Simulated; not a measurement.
# Molecular dynamics of H4BrN

The input (input.yaml):

```yaml
accuracy: low
crystal:
  lattice:
    - [0.0, 6.014064, 4.269511]
    - [6.014064, 0.0, 4.269511]
    - [6.014064, 6.014064, 0.0]
  atoms:
    - { symbol: H, position: [-0.05634096, -0.19438567, 0.22023325] }
    - { symbol: H, position: [-0.349869, 0.08994432, 0.85927837] }
    - { symbol: H, position: [0.55497678, 0.46825501, 0.41079548] }
    - { symbol: H, position: [-0.12685414, -0.28444873, 0.71065357] }
    - { symbol: H, position: [0.39073706, 0.42658017, 0.1361868] }
    - { symbol: H, position: [0.09513373, 0.85288804, -0.0647852] }
    - { symbol: H, position: [0.53259141, 0.23863613, 0.11283765] }
    - { symbol: H, position: [0.41306329, 0.55342906, 0.60826993] }
    - { symbol: Br, position: [0.47175812, 0.96537575, 0.08777724] }
    - { symbol: Br, position: [0.03876517, 0.55511841, 0.9500811] }
    - { symbol: "N", position: [0.04034325, -0.04493801, 0.01177943] }
    - { symbol: "N", position: [-0.17349421, -0.10989678, 0.63596694] }
    - { symbol: H, position: [0.59895066, 0.38606873, 0.62109741] }
    - { symbol: H, position: [0.54852968, 0.49821998, 0.87255741] }
    - { symbol: H, position: [0.16488113, -0.1226877, 1.0465849] }
    - { symbol: H, position: [0.66492897, 0.45715773, -0.00456002] }
    - { symbol: H, position: [0.66970246, -0.05413705, 0.63752326] }
    - { symbol: H, position: [0.34050562, 0.34937389, 0.60901513] }
    - { symbol: H, position: [-0.02917775, 0.97759828, 0.51627514] }
    - { symbol: H, position: [0.94862489, 0.11395864, 0.01772139] }
    - { symbol: Br, position: [1.02693323, 0.50555844, 0.47429129] }
    - { symbol: Br, position: [0.45190584, -0.14852088, 0.67722222] }
    - { symbol: "N", position: [0.46407753, 0.4272343, 0.58291083] }
    - { symbol: "N", position: [0.55498576, 0.41081718, 0.00304469] }
basis:
  ecutwfc: 420.0
kpoints:
  mp_grid: { grid: [3, 3, 3] }
hamiltonian:
  xc: pbesol
scf:
  occupations: { method: fermi_dirac, width: 0.36 }
  lower_state_search: "off"
md:
  timestep: 0.56
  n_steps: 400
  ensemble: nvt_langevin
  temperature: 3360.0
  initial_velocities: maxwell_boltzmann
  seed: 775071
  friction: 0.02
  temperature_schedule:
    - { n_steps: 300, end_temperature: 300.0 }
    - { n_steps: 100, end_temperature: 300.0 }
```

Command:

```bash
$ dft run input.yaml --threads 2 --pin off --max-ram 5120MiB --backend cpu --events-out ev --progress --plain --runs-dir out
```

It goes on from the last frame of an earlier run, with new velocities.

Output, in part (step lines):

```
md step     0: t =     0.00 fs  T =  3220.0 K (target 3360.0 K)  F+E_penalty+E_count = -12714.24191538 eV  E_kin = 9.989213 eV  (12 SCF iters)
md step     1: t =     0.56 fs  T =  3315.2 K (target 3354.9 K)  F+E_penalty+E_count = -12714.65220392 eV  E_kin = 10.284667 eV  (9 SCF iters)
md step     2: t =     1.12 fs  T =  3381.5 K (target 3344.7 K)  F+E_penalty+E_count = -12714.69227155 eV  E_kin = 10.490148 eV  (9 SCF iters)
md step     3: t =     1.68 fs  T =  3266.2 K (target 3334.5 K)  F+E_penalty+E_count = -12714.30382985 eV  E_kin = 10.132561 eV  (9 SCF iters)
md step     4: t =     2.24 fs  T =  3206.0 K (target 3324.3 K)  F+E_penalty+E_count = -12713.72257871 eV  E_kin = 9.945690 eV  (9 SCF iters)
md step     5: t =     2.80 fs  T =  2951.2 K (target 3314.1 K)  F+E_penalty+E_count = -12713.35660769 eV  E_kin = 9.155192 eV  (6 SCF iters)
md step     6: t =     3.36 fs  T =  3016.7 K (target 3303.9 K)  F+E_penalty+E_count = -12713.35326323 eV  E_kin = 9.358541 eV  (7 SCF iters)
md step     7: t =     3.92 fs  T =  3069.1 K (target 3293.7 K)  F+E_penalty+E_count = -12713.39930013 eV  E_kin = 9.521125 eV  (7 SCF iters)
[... lines left out ...]
md step   400: t =   224.00 fs  T =   591.0 K (target 300.0 K)  F+E_penalty+E_count = -12720.61872555 eV  E_kin = 1.833547 eV  (8 SCF iters)
```

The steps, from the saved trajectory:

```csv
time (fs),T (K),potential energy less start (eV)
0.0,3220,0.000
7.3,2896,2.226
14.6,3007,2.089
21.8,2873,1.513
29.1,2834,1.151
36.4,3336,-0.496
43.7,2794,0.089
51.0,2915,-0.070
58.2,2698,-0.314
65.5,2347,-0.007
72.8,2631,-0.618
80.1,2788,-0.057
87.4,2508,-0.008
94.6,2073,-0.047
101.9,2428,-2.006
109.2,2306,-1.394
116.5,1806,-0.380
123.8,2179,-2.155
131.0,1937,-1.976
138.3,1781,-3.040
145.6,1801,-3.834
152.9,1359,-3.476
160.2,1574,-4.936
167.4,934,-4.024
174.7,952,-4.913
182.0,820,-5.286
189.3,752,-5.399
196.6,814,-5.999
203.8,745,-6.139
211.1,676,-6.300
218.4,507,-5.996
```

All steps were run. The schedule's set-point averaged 556 K over the second half and the system 1253 K, so it lags behind the ramp. A run of 0.22 ps of so small a system gives no equilibrium averages. Limits of this set-up: coarse k mesh, low accuracy level.

Mean squared displacements from the first frame to the last, about the centre of mass: H 2.89 Å², Br 0.63 Å², N 1.21 Å².

Last frame:

```xyz
24
Lattice="0.0000 6.0141 4.2695 6.0141 0.0000 4.2695 6.0141 6.0141 0.0000" Properties=species:S:1:pos:R:3
H 1.921 0.214 -0.832
H 5.146 4.932 -2.288
H 6.726 7.235 4.300
H 3.903 2.751 0.200
H 4.261 2.767 2.977
H 6.384 0.764 3.721
H 2.882 3.327 3.646
H 6.816 5.457 4.606
Br 6.326 3.651 5.822
Br 10.154 6.277 2.260
N 1.179 0.443 -0.004
N 3.005 2.520 -0.214
H 7.504 6.208 3.143
H 9.612 10.178 2.323
H 7.647 7.329 0.327
H 2.939 2.814 1.979
H 3.257 7.995 3.180
H 5.849 6.106 3.362
H 8.456 3.348 3.885
H 0.885 5.727 4.920
Br 6.033 9.248 5.337
Br 3.368 6.306 1.679
N 6.685 6.210 3.880
N 3.459 3.243 2.748
```

The run took 21 min on 2 threads of AMD EPYC 9R45 96-Core Processor (Zen 5), on a shared host, peak memory 1 GiB.
